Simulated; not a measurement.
# Al2O3: scans of the energy surface

Aim: for Al2O3, disturb the structure and relax it again and break the symmetry and see whether a relaxation comes back.

Method: DFT r2SCAN, scalar-relativistic, plane waves, PAW.

1 further run of the same task is left out (set aside as unsound or not needed).

**1. The system as given**

It takes space group Pnnm (No. 58, orthorhombic). Conventional cell: a = 4.629 Å, b = 9.609 Å, c = 2.995 Å, α = 90.00°, β = 90.00°, γ = 90.00°. Al (site symmetry m) is surrounded by 4 O at 1.67 to 1.80 Å. O (site symmetry m) has 3 Al at 1.79 to 1.80 Å in its first shell of neighbours. O (site symmetry 2/m) is surrounded by 2 Al at 1.67 Å.

Structure file:

```cif
data_structure
_symmetry_space_group_name_H-M 'P 1'
_symmetry_Int_Tables_number 1
_cell_length_a 4.6290
_cell_length_b 9.6088
_cell_length_c 2.9954
_cell_angle_alpha 90.000
_cell_angle_beta 90.000
_cell_angle_gamma 90.000
_cell_volume 133.23
loop_
_atom_site_label
_atom_site_type_symbol
_atom_site_fract_x
_atom_site_fract_y
_atom_site_fract_z
_atom_site_occupancy
Al1 Al 0.41496 0.33080 0.50000 1
Al2 Al 0.58504 0.66920 0.50000 1
Al3 Al 0.91496 0.16920 0.00000 1
Al4 Al 0.08504 0.83080 0.00000 1
O1 O 0.73265 0.22260 0.50000 1
O2 O 0.00000 0.00000 0.00000 1
O3 O 0.76735 0.72260 0.00000 1
O4 O 0.23265 0.27740 0.00000 1
O5 O 0.26735 0.77740 0.50000 1
O6 O 0.50000 0.50000 0.50000 1
```

It goes back to an entry of the Materials Project, which need not be the stable form.

This cell was relaxed beforehand with the same method: volume 13.32 Å³/atom, gap on the mesh 4.12 eV.

**2. The undisturbed cell**

File input.yaml:

```yaml
crystal:
  lattice:
    - [4.628954798, 0.0, 0.0]
    - [0.0, 9.608799848, 0.0]
    - [0.0, 0.0, 2.9954281808]
  atoms:
    - { symbol: Al, position: [0.4149577128, 0.3307998771, 0.5] }
    - { symbol: Al, position: [0.5850422872, 0.6692001229, 0.5] }
    - { symbol: Al, position: [0.9149577128, 0.1692001229, 0.0] }
    - { symbol: Al, position: [0.0850422872, 0.8307998771, 0.0] }
    - { symbol: O, position: [0.7326465019, 0.2226010515, 0.5] }
    - { symbol: O, position: [0.0, 0.0, 0.0] }
    - { symbol: O, position: [0.7673534981, 0.7226010515, 0.0] }
    - { symbol: O, position: [0.2326465019, 0.2773989485, 0.0] }
    - { symbol: O, position: [0.2673534981, 0.7773989485, 0.5] }
    - { symbol: O, position: [0.5, 0.5, 0.5] }
basis:
  ecutwfc: 500
kpoints:
  mp_grid: { grid: [6, 4, 8] }
hamiltonian:
  xc: r2scan
scf:
  occupations: { method: gaussian, width: 0.05 }
output:
  forces: true
  stress: true
  eigenvalues: true
  write_density: true
  write_potential: true
  elf: true
  volumetric_format: npy
```

Command:

```console
$ dft run input.yaml --threads 2 --pin off --max-ram 5120MiB --backend cpu --events-out ev --progress --plain --runs-dir out
```

What it wrote:

```text
Warning: RAYON_NUM_THREADS=2 ignored (pool sized by the plan → 2); use --threads N
Engine: dft, aarch64-unknown-linux-gnu
Pseudopotentials: kind: paw
Pseudopotential: Al, paw, valence charge 3, recommended cutoff 500 eV (meta_gga), Al.paw
Pseudopotential: O, paw, valence charge 6, recommended cutoff 500 eV (meta_gga), O.paw
Functional definition: r2SCAN
  parameter k0 = 0.174
  parameter k1 = 0.065
  parameter a1 = 4.9479
  exchange = r2scan_x(k0 = k0, k1 = k1, a1 = a1)
  correlation = r2scan_c
Crystal: 10 atoms, lattice volume = 133.233 Å³
Basis set: ecut = 500 eV, 3421 PW (Γ), exchange–correlation on 144×288×96 points (64 copies of the dense FFT grid, shifted against one another)
Bands: 34, of which v1, the nominal top of the filled ones, is band 24 counted from 1 (23 counted from 0)
Symmetry: 8 space group operations
Space group: Pnnm (ITA 58), of the structure as read, at distance tolerance 5.1e-5 Å
k-points: 60 of 192
Non-local potential: Al, projectors of the file, l = 0: 2, l = 1: 2, l = 2: 1
Non-local potential: O, projectors of the file, l = 0: 2, l = 1: 2, l = 2: 1
PAW form: soft (Blöchl's): semilocal exchange-correlation on the pseudo side does not see the compensation charge
PAW frozen core: Al, regenerated for the run's functional (the file was generated under x = pbe(κ = 0.804, μ = 0.2195149727645171), c = pbe(β = 0.06672455060314922))
PAW frozen core: O, regenerated for the run's functional (the file was generated under x = pbe(κ = 0.804, μ = 0.2195149727645171), c = pbe(β = 0.06672455060314922))
PAW one-centre angular grid: Al, 302 points (default); XC on 160 Gauss nodes
PAW one-centre angular grid: O, 302 points (default); XC on 160 Gauss nodes
Initial density: superposition of atomic densities (neutral atoms: chi_scale 0, normalization atom), corrected by the library's trained network
Initial wavefunctions: pseudopotential atomic-orbital guess
Functional: x = r2scan, c = r2scan; τ floored in thin density (d = 2e-4 eV/Å³)
SCF iter   1: F=—  HF=-5589.000444 eV  |F-HF|=—  |Δ(HF+E_count)|=         —  Δρ=6.24e-3  dr2=5.47e-2  dr2_τ=6.24e-1  ethr=1.77e-3  ⟨swp⟩=6.6  Hψ=10440  notcnv=0  defer=16
preconditioner: auto → Resta (q_TF=auto, 2.301 Å⁻¹)  ε∞=2.8  [insulator: Δε(μ)=4.256 eV  Ē_g=16.599 eV  σ=0.050 eV  W_gap=1.00  n_scr=22 (ndim 8)  ℏωp=22.3 eV  f_vac=0.142  D(μ)=0.00/eV (n_scr^D=0)  ε∞_Penn≈2.8]
SCF iter   2: F=—  HF=-5589.295081 eV  |F-HF|=—  |Δ(HF+E_count)|=   2.95e-1  Δρ=3.98e-3  dr2=1.29e-2  dr2_τ=1.61e-3  ethr=1.14e-4  ⟨swp⟩=3.0  Hψ=4767  notcnv=0  defer=182
SCF iter   3: F=—  HF=-5589.293394 eV  |F-HF|=—  |Δ(HF+E_count)|=   1.69e-3  Δρ=1.01e-3  dr2=1.49e-3  dr2_τ=2.04e-4  ethr=2.70e-5  ⟨swp⟩=2.9  Hψ=3296  notcnv=0  defer=182
SCF iter   4: F=—  HF=-5589.293185 eV  |F-HF|=—  |Δ(HF+E_count)|=   2.09e-4  Δρ=4.12e-4  dr2=1.76e-4  dr2_τ=3.08e-5  ethr=3.09e-6  ⟨swp⟩=2.0  Hψ=3058  notcnv=0  defer=182
SCF iter   5: F=—  HF=-5589.293167 eV  |F-HF|=—  |Δ(HF+E_count)|=   1.80e-5  Δρ=1.10e-4  dr2=2.36e-5  dr2_τ=1.58e-6  ethr=3.67e-7  ⟨swp⟩=2.0  Hψ=3058  notcnv=0  defer=182
SCF iter   6: F=—  HF=-5589.293175 eV  |F-HF|=—  |Δ(HF+E_count)|=   7.99e-6  Δρ=3.52e-5  dr2=2.33e-6  dr2_τ=9.19e-8  ethr=4.92e-8  ⟨swp⟩=2.3  Hψ=3004  notcnv=0  defer=182
SCF iter   7: F=—  HF=-5589.293176 eV  |F-HF|=—  |Δ(HF+E_count)|=   9.53e-7  Δρ=1.50e-5  dr2=3.32e-7  dr2_τ=1.04e-8  ethr=4.85e-9  ⟨swp⟩=2.1  Hψ=3290  notcnv=0  defer=182
SCF iter   8: F=-5589.293176 eV  HF=-5589.293176 eV  |F-HF|=2.96e-9  |Δ(HF+E_count)|=   2.47e-8  Δρ=3.16e-6  dr2=1.56e-8  dr2_τ=2.77e-10  ethr=2.08e-10  ⟨swp⟩=14.9  Hψ=13920  notcnv=0
SCF 1 converged in 8 iterations: F = -5589.293176 eV  dr2 = 1.56e-8
SCF converged after 8 iterations
Free energy (F): -5589.293176 eV
Harris-Foulkes:  -5589.293176 eV  (|F-HF|=2.96e-9)
Internal energy: -5589.293176 eV  (E = F + TS)
E sigma→0 (E₀):  -5589.293176 eV
Fermi energy:    4.920018 eV
--- Per-component energies (eV) ---
  E_band       = -212.129008
  E_kinetic    = 1178.750003
  E_local      = -3012.707819  (includes V_loc(G=0)·N_el)
  E_nonlocal   = 322.591868
  E_hartree    = 1132.092113
  E_xc         = -594.651335
  E_vxc        = -771.164042  (∫ρ·V_xc dr)
  E_paw        = -2858.260142  (= ΣΔE_a)
  E_vpaw       = -242.374613  (= ΣTr[D̂ρ^β])
  E_aug_tail   = 0.006265  (compensation charges beyond the density's cutoff)
  E_vtau       = 48.579165  (kinetic-family band-sum trace: ∫τ·v_τ [+ j·A + Jᵃ·Aᵃ] dr)
  E_ewald      = -1756.682051
  E_core_change = -0.432078  (= ΣΔE_core)
  E_smearing   = -0.000000  (= −TS)
  E_closure    = 0.000000  (closes the sum)
  Σ components = -5589.293176   (vs F -5589.293176, Δ=0.00e0)
--- Forces (eV/Å), atoms counted from 1 ---
  atom   1  Al     0.00132354    -0.00420614     0.00000000
  atom   2  Al    -0.00132354     0.00420614     0.00000000
  atom   3  Al     0.00132354     0.00420614     0.00000000
  atom   4  Al    -0.00132354    -0.00420614     0.00000000
  atom   5  O     -0.00165288     0.00078272     0.00000000
  atom   6  O     -0.00000000     0.00000000     0.00000000
  atom   7  O      0.00165288     0.00078272     0.00000000
  atom   8  O     -0.00165288    -0.00078272     0.00000000
  atom   9  O      0.00165288    -0.00078272     0.00000000
  atom  10  O      0.00000000     0.00000000     0.00000000
  max |Σ_I F_I| component: 1.08e-18 eV/Å
--- Stress (GPa, compression-positive) ---
       -0.020759       0.000000       0.000000
        0.000000       0.021283       0.000000
        0.000000       0.000000       0.011688
  P = ⅓ Tr σ = 0.0041 GPa (0.041 kbar)
--- Band table (eV; the first three rows and the last of 60) ---
  k-point 0: bands = ["-17.3376", "-17.2630", "-16.1337", "-16.1172", "-14.6758", "-14.5495", "-4.2619", "-3.6318", "-1.7573", "-1.7107", "-1.3003", "-1.2732", "-1.0852", "-1.0516", "-0.9728", "-0.2968", "-0.2905", "0.4161", "0.7773", "1.0539", "1.5207", "2.2771", "2.7985", "2.8583", "6.9817", "8.8571", "9.7831", "10.0969", "10.6810", "11.4473", "13.0433", "13.9496", "14.2674", "14.6741"]
  k-point 1: bands = ["-17.2432", "-17.1731", "-16.1139", "-16.1018", "-14.6382", "-14.5167", "-4.1170", "-3.5092", "-1.8587", "-1.6851", "-1.6601", "-1.4189", "-1.2437", "-1.1674", "-0.8844", "-0.7063", "-0.4817", "0.4177", "0.7300", "1.0054", "1.5982", "2.2758", "2.4433", "2.5730", "7.5440", "9.2604", "9.9477", "10.6210", "11.0942", "11.6153", "13.5367", "13.8471", "14.0600", "14.9191"]
  k-point 2: bands = ["-16.9866", "-16.9294", "-16.0880", "-16.0844", "-14.5425", "-14.4395", "-3.7290", "-3.1700", "-2.4835", "-2.4012", "-2.1642", "-1.7701", "-1.3706", "-1.2553", "-1.1912", "-0.7111", "-0.6623", "0.3812", "0.6139", "0.8435", "1.7782", "1.7902", "1.9773", "2.2529", "8.7969", "10.0010", "10.3008", "11.5137", "11.7673", "11.8844", "13.7616", "13.9693", "14.5905", "15.0742"]
  k-point 59: bands = ["-16.3116", "-16.3116", "-16.3002", "-16.3002", "-14.3626", "-14.3626", "-4.0926", "-4.0926", "-3.8953", "-3.8953", "-1.4086", "-1.4086", "-1.3616", "-1.3616", "-0.8707", "-0.8707", "0.4646", "0.4646", "0.6737", "0.6737", "1.2354", "1.2354", "2.0093", "2.0093", "10.7795", "10.7795", "11.8973", "11.8973", "11.9598", "11.9598", "12.6669", "12.6669", "13.5034", "13.5034"]
```

It took 27 s on 2 threads of Arm Neoverse V1, shared host; peak memory 0.76 GiB.

Density in a lattice plane of the grid's cell (edges 4.63 and 9.61 Å, at 0.000 of the third edge), which holds Al and O.

Ten even steps from ' ' (0.00 e/Å³) to '@' (7.63 e/Å³):
```
==::                  ::
                        
                        
                  ....  
                --##++..
                --%%**..
                  ....  
                        
                        
                        
                        
                        
    ....                
  ..**%%--              
  ..++##--              
    ....                
                        
                        
==::                  ::
@@**..              ..**
```
Columns run along the first of these edges and rows up along the second, over one cell in 12 and 20 even steps from the bottom left corner. Atoms in the plane (fractional): Al at (0.91, 0.17), Al at (0.09, 0.83), O at (0.00, 0.00), O at (0.77, 0.72), O at (0.23, 0.28).

ELF in the same plane.

Values, 12 rows by 6 columns:
```
0.82 0.63 0.06 0.00 0.03 0.51
0.01 0.00 0.06 0.02 0.47 0.46
0.58 0.05 0.05 0.17 0.81 0.74
0.46 0.02 0.02 0.19 0.79 0.83
0.06 0.00 0.02 0.03 0.07 0.24
0.00 0.01 0.02 0.03 0.02 0.01
0.06 0.24 0.07 0.03 0.02 0.00
0.46 0.83 0.79 0.19 0.02 0.02
0.58 0.74 0.81 0.17 0.05 0.05
0.01 0.46 0.47 0.02 0.06 0.00
0.82 0.51 0.03 0.00 0.06 0.63
0.17 0.81 0.25 0.00 0.25 0.81
```
Columns run along the first of these edges and rows up along the second, over one cell in 6 and 12 even steps from the bottom left corner. Atoms in the plane (fractional): Al at (0.91, 0.17), Al at (0.09, 0.83), O at (0.00, 0.00), O at (0.77, 0.72), O at (0.23, 0.28).

Both are smooth fields of the valence electrons: close to the nuclei they are not physical.

Outside the cores ELF peaks at 0.87 on the O–Al line, 0.7 Å from O; 0.87 in the shell around O, 0.7 Å from O.

The reference gives a free energy of -5589.2932 eV, pressure 0.00 GPa, largest force 0.004 eV/Å and gap on the mesh 4.12 eV.

**3. Breaking the symmetry**

All atoms moved at random, sigma 0.02 Å a component. Displacements in the unstrained cell, with the mean shift removed:

```tsv
atom	ux (Å)	uy (Å)	uz (Å)
Al1	0.028	0.043	-0.006
Al2	-0.018	-0.019	0.031
Al3	-0.001	0.003	-0.010
Al4	-0.041	0.011	-0.015
O5	0.011	-0.030	0.014
O6	-0.011	0.004	-0.017
O7	-0.017	-0.020	0.032
O8	0.011	0.009	0.003
O9	0.001	0.017	-0.031
O10	0.038	-0.018	-0.001
```

**4. The disturbed cell, one point**

File input.yaml:

```yaml
crystal:
  lattice:
    - [4.628954798, 0.0, 0.0]
    - [0.0, 9.608799848, 0.0]
    - [0.0, 0.0, 2.9954281808]
  atoms:
    - { symbol: Al, position: [0.4209082179, 0.3352898114, 0.4980743944] }
    - { symbol: Al, position: [0.5810450485, 0.6671968246, 0.510329103] }
    - { symbol: Al, position: [0.9146848791, 0.1695217086, -0.0033595396] }
    - { symbol: Al, position: [0.0761388895, 0.8319743127, -0.0049209295] }
    - { symbol: O, position: [0.7350900348, 0.2195101175, 0.5045441758] }
    - { symbol: O, position: [-0.00232338, 0.0004270154, -0.0056874587] }
    - { symbol: O, position: [0.7636958274, 0.7205236794, 0.0106956419] }
    - { symbol: O, position: [0.2349787723, 0.2783432806, 0.0010250878] }
    - { symbol: O, position: [0.267526408, 0.7791196088, 0.4895364618] }
    - { symbol: O, position: [0.5082553025, 0.4980936412, 0.4997630631] }
basis:
  ecutwfc: 500
kpoints:
  mp_grid: { grid: [6, 4, 8] }
hamiltonian:
  xc: r2scan
scf:
  occupations: { method: gaussian, width: 0.05 }
output:
  forces: true
  stress: true
  eigenvalues: true
  write_density: true
  write_potential: true
  elf: true
  volumetric_format: npy
```

Command:

```console
$ dft run input.yaml --threads 2 --pin off --max-ram 5120MiB --backend cpu --events-out ev --progress --plain --runs-dir out
```

What it wrote:

```text
Warning: RAYON_NUM_THREADS=2 ignored (pool sized by the plan → 2); use --threads N
[... 10 set-up lines as earlier in the session ...]
Crystal: 10 atoms, lattice volume = 133.233 Å³
Basis set: ecut = 500 eV, 3421 PW (Γ), exchange–correlation on 144×288×96 points (64 copies of the dense FFT grid, shifted against one another)
Bands: 34, of which v1, the nominal top of the filled ones, is band 24 counted from 1 (23 counted from 0)
Symmetry: 1 space group operations
Space group: P1 (ITA 1), of the structure as read, at distance tolerance 5.1e-5 Å
k-points: 100 of 192 (time reversal used)
[... 10 set-up lines as earlier in the session ...]
SCF iter   1: F=—  HF=-5588.881104 eV  |F-HF|=—  |Δ(HF+E_count)|=         —  Δρ=6.30e-3  dr2=5.55e-2  dr2_τ=6.34e-1  ethr=1.77e-3  ⟨swp⟩=6.7  Hψ=17473  notcnv=0  defer=56
preconditioner: auto → Resta (q_TF=auto, 2.301 Å⁻¹)  ε∞=2.8  [insulator: Δε(μ)=4.220 eV  Ē_g=16.606 eV  σ=0.050 eV  W_gap=1.00  n_scr=22 (ndim 8)  ℏωp=22.3 eV  f_vac=0.143  D(μ)=0.00/eV (n_scr^D=0)  ε∞_Penn≈2.8]
SCF iter   2: F=—  HF=-5589.174691 eV  |F-HF|=—  |Δ(HF+E_count)|=   2.94e-1  Δρ=3.99e-3  dr2=1.30e-2  dr2_τ=1.63e-3  ethr=1.16e-4  ⟨swp⟩=3.0  Hψ=7976  notcnv=0  defer=300
SCF iter   3: F=—  HF=-5589.173043 eV  |F-HF|=—  |Δ(HF+E_count)|=   1.65e-3  Δρ=9.92e-4  dr2=1.45e-3  dr2_τ=1.95e-4  ethr=2.70e-5  ⟨swp⟩=1.9  Hψ=3527  notcnv=0  defer=300
SCF iter   4: F=—  HF=-5589.172859 eV  |F-HF|=—  |Δ(HF+E_count)|=   1.84e-4  Δρ=3.88e-4  dr2=1.59e-4  dr2_τ=2.58e-5  ethr=3.01e-6  ⟨swp⟩=2.0  Hψ=5100  notcnv=0  defer=300
SCF iter   5: F=—  HF=-5589.172845 eV  |F-HF|=—  |Δ(HF+E_count)|=   1.41e-5  Δρ=1.07e-4  dr2=2.22e-5  dr2_τ=1.66e-6  ethr=3.31e-7  ⟨swp⟩=2.0  Hψ=5074  notcnv=0  defer=300
SCF iter   6: F=—  HF=-5589.172854 eV  |F-HF|=—  |Δ(HF+E_count)|=   8.93e-6  Δρ=3.95e-5  dr2=2.67e-6  dr2_τ=1.33e-7  ethr=4.62e-8  ⟨swp⟩=2.2  Hψ=5015  notcnv=0  defer=300
SCF iter   7: F=—  HF=-5589.172854 eV  |F-HF|=—  |Δ(HF+E_count)|=   8.67e-7  Δρ=1.84e-5  dr2=4.62e-7  dr2_τ=2.30e-8  ethr=5.56e-9  ⟨swp⟩=2.1  Hψ=5426  notcnv=0  defer=300
SCF iter   8: F=-5589.172854 eV  HF=-5589.172854 eV  |F-HF|=4.03e-8  |Δ(HF+E_count)|=   3.40e-8  Δρ=7.58e-6  dr2=7.64e-8  dr2_τ=4.18e-9  ethr=2.08e-10  ⟨swp⟩=15.2  Hψ=23859  notcnv=0
SCF 1 converged in 8 iterations: F = -5589.172854 eV  dr2 = 7.64e-8
SCF converged after 8 iterations
Free energy (F): -5589.172854 eV
Harris-Foulkes:  -5589.172854 eV  (|F-HF|=4.03e-8)
Internal energy: -5589.172854 eV  (E = F + TS)
E sigma→0 (E₀):  -5589.172854 eV
Fermi energy:    4.928353 eV
--- Per-component energies (eV) ---
  E_band       = -211.848113
  E_kinetic    = 1179.366033
  E_local      = -3012.894142  (includes V_loc(G=0)·N_el)
  E_nonlocal   = 322.932389
  E_hartree    = 1132.033714
  E_xc         = -594.783497
  E_vxc        = -771.339318  (∫ρ·V_xc dr)
  E_paw        = -2858.466591  (= ΣΔE_a)
  E_vpaw       = -242.593810  (= ΣTr[D̂ρ^β])
  E_aug_tail   = 0.006239  (compensation charges beyond the density's cutoff)
  E_vtau       = 48.593948  (kinetic-family band-sum trace: ∫τ·v_τ [+ j·A + Jᵃ·Aᵃ] dr)
  E_ewald      = -1756.934922
  E_core_change = -0.432078  (= ΣΔE_core)
  E_smearing   = -0.000000  (= −TS)
  E_closure    = -0.000000  (closes the sum)
  Σ components = -5589.172854   (vs F -5589.172854, Δ=0.00e0)
--- Forces (eV/Å), atoms counted from 1 ---
  atom   1  Al    -0.64483261    -2.57948709     0.14095546
  atom   2  Al     0.04566724     0.82125298    -0.09269318
  atom   3  Al     0.37407635     0.02509011     0.43810194
  atom   4  Al     0.53957169    -0.36657146    -0.13148531
  atom   5  O     -0.47820341     0.61609163    -0.49428628
  atom   6  O     -0.06122693     0.04742437    -0.00557940
  atom   7  O      0.06656089     0.01364524    -0.23515518
  atom   8  O      0.14193889     0.25923912    -0.10705552
  atom   9  O     -0.27380281    -0.20853764     0.45396183
  atom  10  O      0.29025386     1.37181501     0.03322424
  max |Σ_I F_I| component: 3.77e-5 eV/Å
--- Stress (GPa, compression-positive) ---
       -1.060910       0.865829       0.644347
        0.865866       4.413809      -0.171095
        0.644349      -0.171091      -0.575293
  P = ⅓ Tr σ = 0.9259 GPa (9.259 kbar)
--- Band table (eV; the first three rows and the last of 100) ---
  k-point 0: bands = ["-17.2791", "-17.1102", "-16.0853", "-15.9543", "-15.0712", "-14.5547", "-4.2187", "-3.5051", "-1.9138", "-1.6484", "-1.2335", "-1.1146", "-1.0940", "-0.9830", "-0.8619", "-0.2077", "-0.1041", "0.3786", "0.7728", "1.1434", "1.3042", "2.2125", "2.3635", "2.8815", "6.9697", "8.8555", "9.7998", "10.1109", "10.7330", "11.4962", "13.0334", "13.9200", "14.2768", "14.6936"]
  k-point 1: bands = ["-17.1862", "-17.0194", "-16.0648", "-15.9342", "-15.0396", "-14.5210", "-4.0768", "-3.3855", "-1.9143", "-1.7123", "-1.5539", "-1.3286", "-1.2210", "-1.0636", "-0.7813", "-0.5798", "-0.3895", "0.3848", "0.7340", "1.0983", "1.3705", "2.0517", "2.2126", "2.5713", "7.5282", "9.2435", "9.9574", "10.6331", "11.1183", "11.6630", "13.5270", "13.8626", "14.1106", "14.9376"]
  k-point 2: bands = ["-16.9348", "-16.7733", "-16.0359", "-15.9053", "-14.9607", "-14.4391", "-3.7022", "-3.0594", "-2.4244", "-2.2902", "-2.1195", "-1.6697", "-1.3648", "-1.1740", "-1.1410", "-0.7175", "-0.5773", "0.3613", "0.6320", "0.9399", "1.4678", "1.5188", "1.9679", "2.1945", "8.7704", "9.9387", "10.3169", "11.4423", "11.7224", "11.9955", "13.8155", "14.1297", "14.6273", "15.1384"]
  k-point 99: bands = ["-16.3609", "-16.1919", "-16.1630", "-16.0544", "-14.8386", "-14.3208", "-4.0702", "-3.9807", "-3.7848", "-3.7086", "-1.4691", "-1.3864", "-1.3222", "-1.2583", "-1.0742", "-0.8208", "0.4057", "0.5783", "0.7248", "0.7632", "1.0279", "1.3153", "1.5994", "2.0504", "10.6121", "10.8209", "11.8542", "11.9257", "11.9758", "12.0701", "12.6942", "12.8176", "13.5757", "13.6239"]
```

It took 74 s on 2 threads of Arm Neoverse V1, shared host; peak memory 0.83 GiB.

Density in a lattice plane of the grid's cell (edges 4.63 and 9.61 Å, at 0.001 of the third edge), which holds Al and O.

Ten even steps from '0' (0.00 e/Å³) to '9' (7.62 e/Å³):
```
420000000002
000000000000
000000000000
000000000110
000000003751
000000004861
000000001110
000000000000
000000000000
000000000000
000000000000
000000000000
001100000000
016830000000
015730000000
001100000000
000000000000
000000000000
420000000002
951000000016
```
Columns run along the first of these edges and rows up along the second, over one cell in 12 and 20 even steps from the bottom left corner. Atoms in the plane (fractional): Al at (0.91, 0.17), Al at (0.08, 0.83), O at (1.00, 0.00), O at (0.76, 0.72), O at (0.23, 0.28).

ELF in the same plane.

Ten even steps from ' ' (0.00) to '@' (0.85):
```
@@@@@@++..      ..++%%@@
##++--..            --##
              ..::--::  
              ++%%@@@@%%
**          ::%%@@**%%@@
**          --%%@@++%%@@
==          ..++%%@@@@%%
..              ::==++==
                        
                        
                        
..==++==::              
==%%@@@@%%++..          
**@@%%++@@%%--          
**@@%%**@@%%::          
  %%@@@@%%++            
    ::----..            
%%##--            ..--++
@@@@%%==..      ..++@@@@
::%%@@**::      --**@@%%
```
Columns run along the first of these edges and rows up along the second, over one cell in 12 and 20 even steps from the bottom left corner. Atoms in the plane (fractional): Al at (0.91, 0.17), Al at (0.08, 0.83), O at (1.00, 0.00), O at (0.76, 0.72), O at (0.23, 0.28).

Both are smooth fields of the valence electrons: close to the nuclei they are not physical.

Outside the cores ELF peaks at 0.87 in the shell around O, 0.7 Å from O; 0.86 on the O–Al line, 0.7 Å from O.

(Continued in part 2 of 3.)
